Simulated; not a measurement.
# NiO2: convergence and cost

This session on NiO2 sets out to test the plane-wave cutoff on the displaced cell, then see how the k-point mesh on the displaced cell moves the results.

Method: DFT PBE, scalar-relativistic, plane waves, PAW.

1 further run of the same task is left out (set aside as unsound or not needed).

## 1. The starting structure

The structure is monoclinic, space group C2/m (No. 12). The conventional cell has a = 4.875 Å, b = 2.814 Å, c = 4.802 Å, α = 90.00°, β = 109.55°, γ = 90.00°. Around Ni (site symmetry 2/m) lie 6 O at 1.92 to 1.95 Å. O (site symmetry m) is surrounded by 3 Ni at 1.92 to 1.95 Å.

Cell or atoms stand a little off a more symmetric structure (R-3m at a tolerance of 0.3 Å), so results at this geometry aren't those of that ideal crystal.

Structure file:

```cif
data_structure
_symmetry_space_group_name_H-M 'P 1'
_symmetry_Int_Tables_number 1
_cell_length_a 2.8146
_cell_length_b 2.8146
_cell_length_c 4.8023
_cell_angle_alpha 106.851
_cell_angle_beta 106.851
_cell_angle_gamma 59.987
_cell_volume 31.04
loop_
_atom_site_label
_atom_site_type_symbol
_atom_site_fract_x
_atom_site_fract_y
_atom_site_fract_z
_atom_site_occupancy
Ni1 Ni 0.00000 0.00000 0.00000 1
O1 O 0.73800 0.73800 0.23100 1
O2 O 0.26200 0.26200 0.76900 1
```

The structure comes from the Crystallography Open Database; it is used as listed.

## 2. The base input

File input.yaml:

```yaml
crystal:
  lattice:
    - [2.4377, -1.40705, 0.0]
    - [2.4377, 1.40705, 0.0]
    - [-1.60732, 0.0, 4.52531]
  atoms:
    - { symbol: Ni, position: [0.0, 0.0, 0.0] }
    - { symbol: O, position: [0.738, 0.738, 0.231] }
    - { symbol: O, position: [0.262, 0.262, 0.769] }
basis:
  ecutwfc: 420
kpoints:
  mp_grid: { grid: [12, 12, 6] }
hamiltonian:
  xc: pbe
scf:
  occupations: { method: gaussian, width: 0.02 }
output:
  forces: true
  stress: true
  eigenvalues: true
  populations: true
  write_density: true
  write_potential: true
  elf: true
  volumetric_format: npy
```


The runs on the displaced cell use a copy made earlier, with the atoms moved and the axes strained (about 1 %) at random, so that forces and shear stress do not vanish.

## 3. Plane-wave cutoff on the displaced cell set to 200 eV

File input.yaml:

```yaml
crystal:
  lattice:
    - [2.4482853192, -1.4221296618, -0.0247521763]
    - [2.4265736807, 1.384514466, -0.0016484302]
    - [-1.6316464897, 0.0495537344, 4.5668505524]
  atoms:
    - { symbol: Ni, position: [-0.0104088827, -0.0020777237, 0.0049260514] }
    - { symbol: O, position: [0.7503657836, 0.725167973, 0.2353168525] }
    - { symbol: O, position: [0.2615732865, 0.2600882351, 0.7827104313] }
basis:
  ecutwfc: 200
kpoints:
  mp_grid: { grid: [10, 10, 6] }
hamiltonian:
  xc: pbe
scf:
  occupations: { method: gaussian, width: 0.02 }
output:
  forces: true
  stress: true
  eigenvalues: true
```

Launch:

```
> dft run input.yaml --threads 1 --pin off --max-ram 2560MiB --backend cpu --events-out ev --progress --plain --runs-dir out
```

What it wrote, cut to the lines that bear on the results:

```text
Warning: basis.ecutwfc = 200 eV is below the records' recommended 420 eV, and the density's cutoff is lower with it unless basis.ecutrho_ratio is high enough to keep the records' density cutoff: compare with a run at a higher cutoff
Warning: RAYON_NUM_THREADS=1 ignored (pool sized by the plan → 1); use --threads N
[...]
Pseudopotentials: kind: paw
Pseudopotential: Ni, paw, valence charge 18, recommended cutoff 420 eV (normal), Ni.paw
Pseudopotential: O, paw, valence charge 6, recommended cutoff 420 eV (normal), O.paw
Functional definition: PBE
[...]
Crystal: 3 atoms, lattice volume = 31.177 Å³
Basis set: ecut = 200 eV, 215 PW (Γ), exchange–correlation on 30×30×48 points (8 copies of the dense FFT grid, shifted against one another)
Bands: 19, of which v1, the nominal top of the filled ones, is band 15 counted from 1 (14 counted from 0)
Symmetry: 1 space group operations
Space group: P1 (ITA 1), of the structure as read, at distance tolerance 3.1e-5 Å
k-points: 304 of 600 (time reversal used)
[...]
SCF iter   1: F=—  HF=-6947.617369 eV  |F-HF|=—  |Δ(HF+E_count)|=         —  Δρ=1.74e-1  dr2=3.24e0  ethr=1.77e-3  ⟨swp⟩=4.4  Hψ=23186  notcnv=0
[...]
SCF iter  10: F=-6945.055051 eV  HF=-6945.055051 eV  |F-HF|=1.25e-8  |Δ(HF+E_count)|=   1.75e-7  Δρ=1.11e-5  dr2=2.50e-8  ethr=3.33e-10  ⟨swp⟩=5.0  Hψ=22923  notcnv=0
[...]
SCF converged after 10 iterations
Free energy (F): -6945.055051 eV
[...]
E sigma→0 (E₀):  -6945.055051 eV
Fermi energy:    7.664594 eV
[...]
--- Forces (eV/Å), atoms counted from 1 ---
  atom   1  Ni     1.13755706    -1.74394576     0.96253738
  atom   2  O      0.36267897     1.11202076     1.48313746
  atom   3  O     -1.50003097     0.63192583    -2.44579316
[...]
--- Stress (GPa, compression-positive) ---
       22.288868       5.263665      10.086785
        5.263664      36.996888       3.281413
       10.086787       3.281414      19.268794
  P = ⅓ Tr σ = 26.1849 GPa (261.849 kbar)
--- Band table (eV; the first three rows and the last of 304) ---
  k-point 0: bands = ["-99.2664", "-58.9229", "-58.9166", "-58.7650", "-12.9064", "-11.1633", "1.1571", "1.8005", "1.9280", "4.4467", "4.6744", "5.8876", "6.1322", "6.1952", "6.3702", "9.1150", "9.5919", "14.2805", "18.4328"]
[...]
```

Wall time 19 s (1 thread of Intel Xeon at 2.50GHz (Skylake/Cascade Lake), shared host); peak memory 0.38 GiB.

Result: -2315.0184 eV/atom at zero smearing, pressure 26.18 GPa, largest force 2.938 eV/Å and a gap of 0.79 eV on the mesh. The log warns that the cutoff lies under the recommended one.

## 4. Plane-wave cutoff on the displaced cell: 250 eV

input.yaml, as its differences from that of step 3:

```diff
@@ -10,3 +10,3 @@
 basis:
-  ecutwfc: 200
+  ecutwfc: 250
 kpoints:
```

Launch:

```
> dft run input.yaml --threads 1 --pin off --max-ram 2560MiB --backend cpu --events-out ev --progress --plain --runs-dir out
```

What it wrote, cut to the lines that bear on the results:

```text
Warning: basis.ecutwfc = 250 eV is below the records' recommended 420 eV, and the density's cutoff is lower with it unless basis.ecutrho_ratio is high enough to keep the records' density cutoff: compare with a run at a higher cutoff
Warning: RAYON_NUM_THREADS=1 ignored (pool sized by the plan → 1); use --threads N
[...]
Pseudopotentials: kind: paw
Pseudopotential: Ni, paw, valence charge 18, recommended cutoff 420 eV (normal), Ni.paw
Pseudopotential: O, paw, valence charge 6, recommended cutoff 420 eV (normal), O.paw
Functional definition: PBE
[...]
Crystal: 3 atoms, lattice volume = 31.177 Å³
Basis set: ecut = 250 eV, 275 PW (Γ), exchange–correlation on 30×30×54 points (8 copies of the dense FFT grid, shifted against one another)
Bands: 19, of which v1, the nominal top of the filled ones, is band 15 counted from 1 (14 counted from 0)
Symmetry: 1 space group operations
Space group: P1 (ITA 1), of the structure as read, at distance tolerance 3.1e-5 Å
k-points: 304 of 600 (time reversal used)
[...]
SCF iter   1: F=—  HF=-6965.950221 eV  |F-HF|=—  |Δ(HF+E_count)|=         —  Δρ=6.13e-2  dr2=3.70e-1  ethr=1.77e-3  ⟨swp⟩=4.4  Hψ=22944  notcnv=0
[...]
SCF iter  10: F=-6965.687817 eV  HF=-6965.687817 eV  |F-HF|=2.29e-9  |Δ(HF+E_count)|=   2.48e-8  Δρ=6.16e-6  dr2=7.42e-9  ethr=3.33e-10  ⟨swp⟩=4.0  Hψ=18895  notcnv=0
[...]
SCF converged after 10 iterations
Free energy (F): -6965.687817 eV
[...]
E sigma→0 (E₀):  -6965.687817 eV
Fermi energy:    7.506512 eV
[...]
--- Forces (eV/Å), atoms counted from 1 ---
  atom   1  Ni     0.48817085    -0.77746070     0.64216270
  atom   2  O      0.08050437     0.43332959    -2.47913269
  atom   3  O     -0.56867972     0.34413032     1.83704060
[...]
--- Stress (GPa, compression-positive) ---
      -15.516412       1.520806       3.723754
        1.520806     -12.187342       0.370385
        3.723754       0.370385     -18.940330
  P = ⅓ Tr σ = -15.5480 GPa (-155.480 kbar)
--- Band table (eV; the first three rows and the last of 304) ---
  k-point 0: bands = ["-97.3496", "-57.5747", "-57.5353", "-57.3434", "-12.0985", "-10.2032", "1.6612", "2.3516", "2.4675", "5.1540", "5.1891", "6.3847", "6.5060", "6.5514", "6.9375", "9.0231", "9.2079", "14.5636", "18.3424"]
[...]
```

Run time: 19 s. Hardware: 1 thread of Intel Xeon at 2.50GHz (Skylake/Cascade Lake), shared host; peak memory 0.4 GiB.

This run gives -2321.8959 eV/atom at zero smearing, pressure -15.55 GPa, largest force 2.518 eV/Å and a gap of 0.79 eV on the mesh. The log warns that the cutoff lies under the recommended one.

## 5. Plane-wave cutoff on the displaced cell set to 300 eV

input.yaml, as its differences from that of step 4:

```diff
@@ -10,3 +10,3 @@
 basis:
-  ecutwfc: 250
+  ecutwfc: 300
 kpoints:
```

Launch:

```
> dft run input.yaml --threads 1 --pin off --max-ram 2560MiB --backend cpu --events-out ev --progress --plain --runs-dir out
```

What it wrote, cut to the lines that bear on the results:

```text
Warning: basis.ecutwfc = 300 eV is below the records' recommended 420 eV, and the density's cutoff is lower with it unless basis.ecutrho_ratio is high enough to keep the records' density cutoff: compare with a run at a higher cutoff
Warning: RAYON_NUM_THREADS=1 ignored (pool sized by the plan → 1); use --threads N
[...]
Pseudopotentials: kind: paw
Pseudopotential: Ni, paw, valence charge 18, recommended cutoff 420 eV (normal), Ni.paw
Pseudopotential: O, paw, valence charge 6, recommended cutoff 420 eV (normal), O.paw
Functional definition: PBE
[...]
Crystal: 3 atoms, lattice volume = 31.177 Å³
Basis set: ecut = 300 eV, 349 PW (Γ), exchange–correlation on 32×32×60 points (8 copies of the dense FFT grid, shifted against one another)
Bands: 19, of which v1, the nominal top of the filled ones, is band 15 counted from 1 (14 counted from 0)
Symmetry: 1 space group operations
Space group: P1 (ITA 1), of the structure as read, at distance tolerance 3.1e-5 Å
k-points: 304 of 600 (time reversal used)
[...]
SCF iter   1: F=—  HF=-6970.354933 eV  |F-HF|=—  |Δ(HF+E_count)|=         —  Δρ=2.18e-2  dr2=3.76e-2  ethr=1.77e-3  ⟨swp⟩=4.6  Hψ=23599  notcnv=0
[...]
SCF iter   9: F=-6970.339992 eV  HF=-6970.339992 eV  |F-HF|=2.02e-8  |Δ(HF+E_count)|=   1.47e-7  Δρ=1.10e-5  dr2=1.98e-8  ethr=3.33e-10  ⟨swp⟩=5.7  Hψ=25212  notcnv=0
[...]
SCF converged after 9 iterations
Free energy (F): -6970.339992 eV
[...]
E sigma→0 (E₀):  -6970.339992 eV
Fermi energy:    7.624791 eV
[...]
--- Forces (eV/Å), atoms counted from 1 ---
  atom   1  Ni     0.34975293    -0.53768223     0.47736678
  atom   2  O      0.06384364     0.30133444    -1.86872140
  atom   3  O     -0.41359865     0.23634481     1.39132161
[...]
--- Stress (GPa, compression-positive) ---
       -8.299417       1.714206       2.566424
        1.714206      -6.463462       0.095529
        2.566424       0.095530     -13.798941
  P = ⅓ Tr σ = -9.5206 GPa (-95.206 kbar)
--- Band table (eV; the first three rows and the last of 304) ---
  k-point 0: bands = ["-96.8617", "-57.2282", "-57.1896", "-57.0765", "-11.8646", "-9.8776", "1.6024", "2.4998", "2.6009", "5.2680", "5.3168", "6.4294", "6.5584", "6.6800", "6.8187", "9.1466", "9.2884", "14.6514", "18.3046"]
[...]
```

Wall time 23 s (1 thread of Intel Xeon at 2.50GHz (Skylake/Cascade Lake), shared host); peak memory 0.42 GiB.

Result: -2323.4467 eV/atom at zero smearing, pressure -9.52 GPa, largest force 1.894 eV/Å and a gap of 0.78 eV on the mesh. The log warns that the cutoff lies under the recommended one.

## 6. Plane-wave cutoff on the displaced cell set to 350 eV

input.yaml, as its differences from that of step 5:

```diff
@@ -10,3 +10,3 @@
 basis:
-  ecutwfc: 300
+  ecutwfc: 350
 kpoints:
```

Launch:

```
> dft run input.yaml --threads 1 --pin off --max-ram 2560MiB --backend cpu --events-out ev --progress --plain --runs-dir out
```

What it wrote, cut to the lines that bear on the results:

```text
Warning: basis.ecutwfc = 350 eV is below the records' recommended 420 eV, and the density's cutoff is lower with it unless basis.ecutrho_ratio is high enough to keep the records' density cutoff: compare with a run at a higher cutoff
Warning: RAYON_NUM_THREADS=1 ignored (pool sized by the plan → 1); use --threads N
[...]
Pseudopotentials: kind: paw
Pseudopotential: Ni, paw, valence charge 18, recommended cutoff 420 eV (normal), Ni.paw
Pseudopotential: O, paw, valence charge 6, recommended cutoff 420 eV (normal), O.paw
Functional definition: PBE
[...]
Crystal: 3 atoms, lattice volume = 31.177 Å³
Basis set: ecut = 350 eV, 489 PW (Γ), exchange–correlation on 36×36×60 points (8 copies of the dense FFT grid, shifted against one another)
Bands: 19, of which v1, the nominal top of the filled ones, is band 15 counted from 1 (14 counted from 0)
Symmetry: 1 space group operations
Space group: P1 (ITA 1), of the structure as read, at distance tolerance 3.1e-5 Å
k-points: 304 of 600 (time reversal used)
[...]
SCF iter   1: F=—  HF=-6971.365655 eV  |F-HF|=—  |Δ(HF+E_count)|=         —  Δρ=9.45e-3  dr2=7.59e-3  ethr=1.77e-3  ⟨swp⟩=4.9  Hψ=24167  notcnv=0
[...]
SCF iter   8: F=-6971.365569 eV  HF=-6971.365569 eV  |F-HF|=4.19e-8  |Δ(HF+E_count)|=   1.99e-7  Δρ=1.58e-5  dr2=2.87e-8  ethr=3.33e-10  ⟨swp⟩=3.0  Hψ=24751  notcnv=0
[...]
SCF converged after 8 iterations
Free energy (F): -6971.365569 eV
[...]
E sigma→0 (E₀):  -6971.365569 eV
Fermi energy:    7.680281 eV
[...]
--- Forces (eV/Å), atoms counted from 1 ---
  atom   1  Ni     0.37814031    -0.57668777     0.49190094
  atom   2  O      0.05566127     0.32864634    -1.74060280
  atom   3  O     -0.43381235     0.24803954     1.24864416
[...]
--- Stress (GPa, compression-positive) ---
       -6.844491       1.785135       2.617675
        1.785135      -4.729496       0.267100
        2.617677       0.267101     -12.452921
  P = ⅓ Tr σ = -8.0090 GPa (-80.090 kbar)
--- Band table (eV; the first three rows and the last of 304) ---
  k-point 0: bands = ["-96.7559", "-57.1542", "-57.1166", "-57.0013", "-11.7882", "-9.7771", "1.6042", "2.4870", "2.5856", "5.2928", "5.3464", "6.4162", "6.5519", "6.7008", "6.8319", "9.1775", "9.3295", "14.6890", "18.2961"]
[...]
```

Wall time 28 s (1 thread of Intel Xeon at 2.50GHz (Skylake/Cascade Lake), shared host); peak memory 0.45 GiB.

Result: -2323.7885 eV/atom at zero smearing, pressure -8.01 GPa, largest force 1.772 eV/Å and a gap of 0.82 eV on the mesh. The log warns that the cutoff lies under the recommended one.

## 7. Plane-wave cutoff on the displaced cell set to 600 eV

input.yaml, as its differences from that of step 6:

```diff
@@ -10,3 +10,3 @@
 basis:
-  ecutwfc: 350
+  ecutwfc: 600
 kpoints:
```

Launch:

```
> dft run input.yaml --threads 1 --pin off --max-ram 2560MiB --backend cpu --events-out ev --progress --plain --runs-dir out
```

What it wrote, cut to the lines that bear on the results:

```text
Warning: RAYON_NUM_THREADS=1 ignored (pool sized by the plan → 1); use --threads N
[...]
Pseudopotentials: kind: paw
Pseudopotential: Ni, paw, valence charge 18, recommended cutoff 420 eV (normal), Ni.paw
Pseudopotential: O, paw, valence charge 6, recommended cutoff 420 eV (normal), O.paw
Functional definition: PBE
[...]
Crystal: 3 atoms, lattice volume = 31.177 Å³
Basis set: ecut = 600 eV, 1053 PW (Γ), exchange–correlation on 48×48×80 points (8 copies of the dense FFT grid, shifted against one another)
Bands: 19, of which v1, the nominal top of the filled ones, is band 15 counted from 1 (14 counted from 0)
Symmetry: 1 space group operations
Space group: P1 (ITA 1), of the structure as read, at distance tolerance 3.1e-5 Å
k-points: 304 of 600 (time reversal used)
[...]
SCF iter   1: F=—  HF=-6971.594664 eV  |F-HF|=—  |Δ(HF+E_count)|=         —  Δρ=8.72e-3  dr2=1.08e-2  ethr=1.77e-3  ⟨swp⟩=5.6  Hψ=26424  notcnv=0
[...]
SCF iter   9: F=-6971.592848 eV  HF=-6971.592848 eV  |F-HF|=7.31e-9  |Δ(HF+E_count)|=   1.98e-8  Δρ=6.07e-6  dr2=1.01e-8  ethr=7.87e-11  ⟨swp⟩=3.4  Hψ=22197  notcnv=0
[...]
SCF converged after 9 iterations
Free energy (F): -6971.592848 eV
[...]
E sigma→0 (E₀):  -6971.592848 eV
Fermi energy:    7.692195 eV
[...]
--- Forces (eV/Å), atoms counted from 1 ---
  atom   1  Ni     0.38307517    -0.58520409     0.49603720
  atom   2  O      0.06091884     0.33374155    -1.73277682
  atom   3  O     -0.44399611     0.25147137     1.23677700
[...]
--- Stress (GPa, compression-positive) ---
       -6.760961       1.799484       2.695459
        1.799484      -4.549360       0.280339
        2.695460       0.280340     -12.341836
  P = ⅓ Tr σ = -7.8841 GPa (-78.841 kbar)
--- Band table (eV; the first three rows and the last of 304) ---
  k-point 0: bands = ["-96.7404", "-57.1397", "-57.1018", "-56.9865", "-11.7653", "-9.7481", "1.6131", "2.4874", "2.5864", "5.3030", "5.3568", "6.4322", "6.5686", "6.7145", "6.8473", "9.1948", "9.3438", "14.7061", "18.2924"]
[...]
```

It took 65 s on 1 thread of Intel Xeon at 2.50GHz (Skylake/Cascade Lake), shared host; peak memory 0.59 GiB.

Result: -2323.8643 eV/atom at zero smearing, pressure -7.88 GPa, largest force 1.766 eV/Å and a gap of 0.82 eV on the mesh.

## 8. The sweep of the plane-wave cutoff on the displaced cell side by side

Energies are per atom, extrapolated to zero smearing, and count from the run at 600 eV. Pressure is positive in compression and holds a correction for the finite cutoff (Pulay stress).

| cutoff (eV) | ΔE (meV/atom) | pressure (GPa) | largest change of a force component (eV/Å) | gap on the mesh (eV) | plane waves at Γ | SCF cycles | CPU time |
| --- | --- | --- | --- | --- | --- | --- | --- |
| 200 | 8846 | 26.18 | 3.683 | 0.795 | 215 | 10 | 19 s |
| 250 | 1968 | -15.55 | 0.746 | 0.786 | 275 | 10 | 19 s |
| 300 | 418 | -9.52 | 0.155 | 0.782 | 349 | 9 | 23 s |
| 350 | 75.8 | -8.01 | 0.012 | 0.818 | 489 | 8 | 28 s |
| 420 | 5.20 | -7.85 | 0.004 | 0.821 | 619 | 8 | 36 s |
| 600 | 0.00 | -7.88 | 0.000 | 0.821 | 1053 | 9 | 64 s |

The times were taken beside other jobs on the same host; read them as orders of magnitude.

## 9. K-point mesh on the displaced cell: 1×1×1

input.yaml, as its differences from that of step 7:

```diff
@@ -10,5 +10,5 @@
 basis:
-  ecutwfc: 600
+  ecutwfc: 420
 kpoints:
-  mp_grid: { grid: [10, 10, 6] }
+  mp_grid: { grid: [1, 1, 1] }
 hamiltonian:
```

Launch:

```
> dft run input.yaml --threads 1 --pin off --max-ram 2560MiB --backend cpu --events-out ev --progress --plain --runs-dir out
```

What it wrote, cut to the lines that bear on the results:

```text
Warning: RAYON_NUM_THREADS=1 ignored (pool sized by the plan → 1); use --threads N
[...]
Pseudopotentials: kind: paw
Pseudopotential: Ni, paw, valence charge 18, recommended cutoff 420 eV (normal), Ni.paw
Pseudopotential: O, paw, valence charge 6, recommended cutoff 420 eV (normal), O.paw
Functional definition: PBE
[...]
Crystal: 3 atoms, lattice volume = 31.177 Å³
Basis set: ecut = 420 eV, 619 PW (Γ), exchange–correlation on 40×40×72 points (8 copies of the dense FFT grid, shifted against one another)
Bands: 19, of which v1, the nominal top of the filled ones, is band 15 counted from 1 (14 counted from 0)
Symmetry: 1 space group operations
Space group: P1 (ITA 1), of the structure as read, at distance tolerance 3.1e-5 Å
k-points: 1
[...]
SCF iter   1: F=—  HF=-6966.831446 eV  |F-HF|=—  |Δ(HF+E_count)|=         —  Δρ=1.07e-1  dr2=1.22e0  ethr=1.77e-3  ⟨swp⟩=6.0  Hψ=87  notcnv=0
[...]
SCF iter  12: F=-6966.411016 eV  HF=-6966.411016 eV  |F-HF|=2.16e-9  |Δ(HF+E_count)|=   1.77e-8  Δρ=3.48e-6  dr2=2.62e-9  ethr=3.33e-10  ⟨swp⟩=4.0  Hψ=62  notcnv=0
[...]
SCF converged after 12 iterations
Free energy (F): -6966.411016 eV
[...]
E sigma→0 (E₀):  -6966.411016 eV
Fermi energy:    8.830296 eV
[...]
--- Forces (eV/Å), atoms counted from 1 ---
  atom   1  Ni     0.63089637    -0.99331347     0.43356778
  atom   2  O     -0.24627839     0.43523322    -3.31518541
  atom   3  O     -0.38461661     0.55808104     2.88163683
[...]
--- Stress (GPa, compression-positive) ---
        4.751303       0.736731       1.154162
        0.736731       3.847208      -0.202600
        1.154163      -0.202601       5.816436
  P = ⅓ Tr σ = 4.8050 GPa (48.050 kbar)
--- Band table (eV) ---
  k-point 0: bands = ["-96.1163", "-56.8346", "-56.7901", "-55.7908", "-11.0116", "-8.9408", "2.2481", "2.9532", "3.0465", "5.8571", "5.9280", "7.1608", "7.2887", "7.5392", "7.8552", "9.8054", "9.9659", "15.2016", "18.8158"]
```

Run time: 1.4 s. Hardware: 1 thread of Intel Xeon at 2.50GHz (Skylake/Cascade Lake), shared host; peak memory 0.28 GiB.

Result: -2322.1370 eV/atom at zero smearing, pressure 4.80 GPa, largest force 3.353 eV/Å and a gap of 1.95 eV on the mesh.

(Continued in part 2 of 2.)
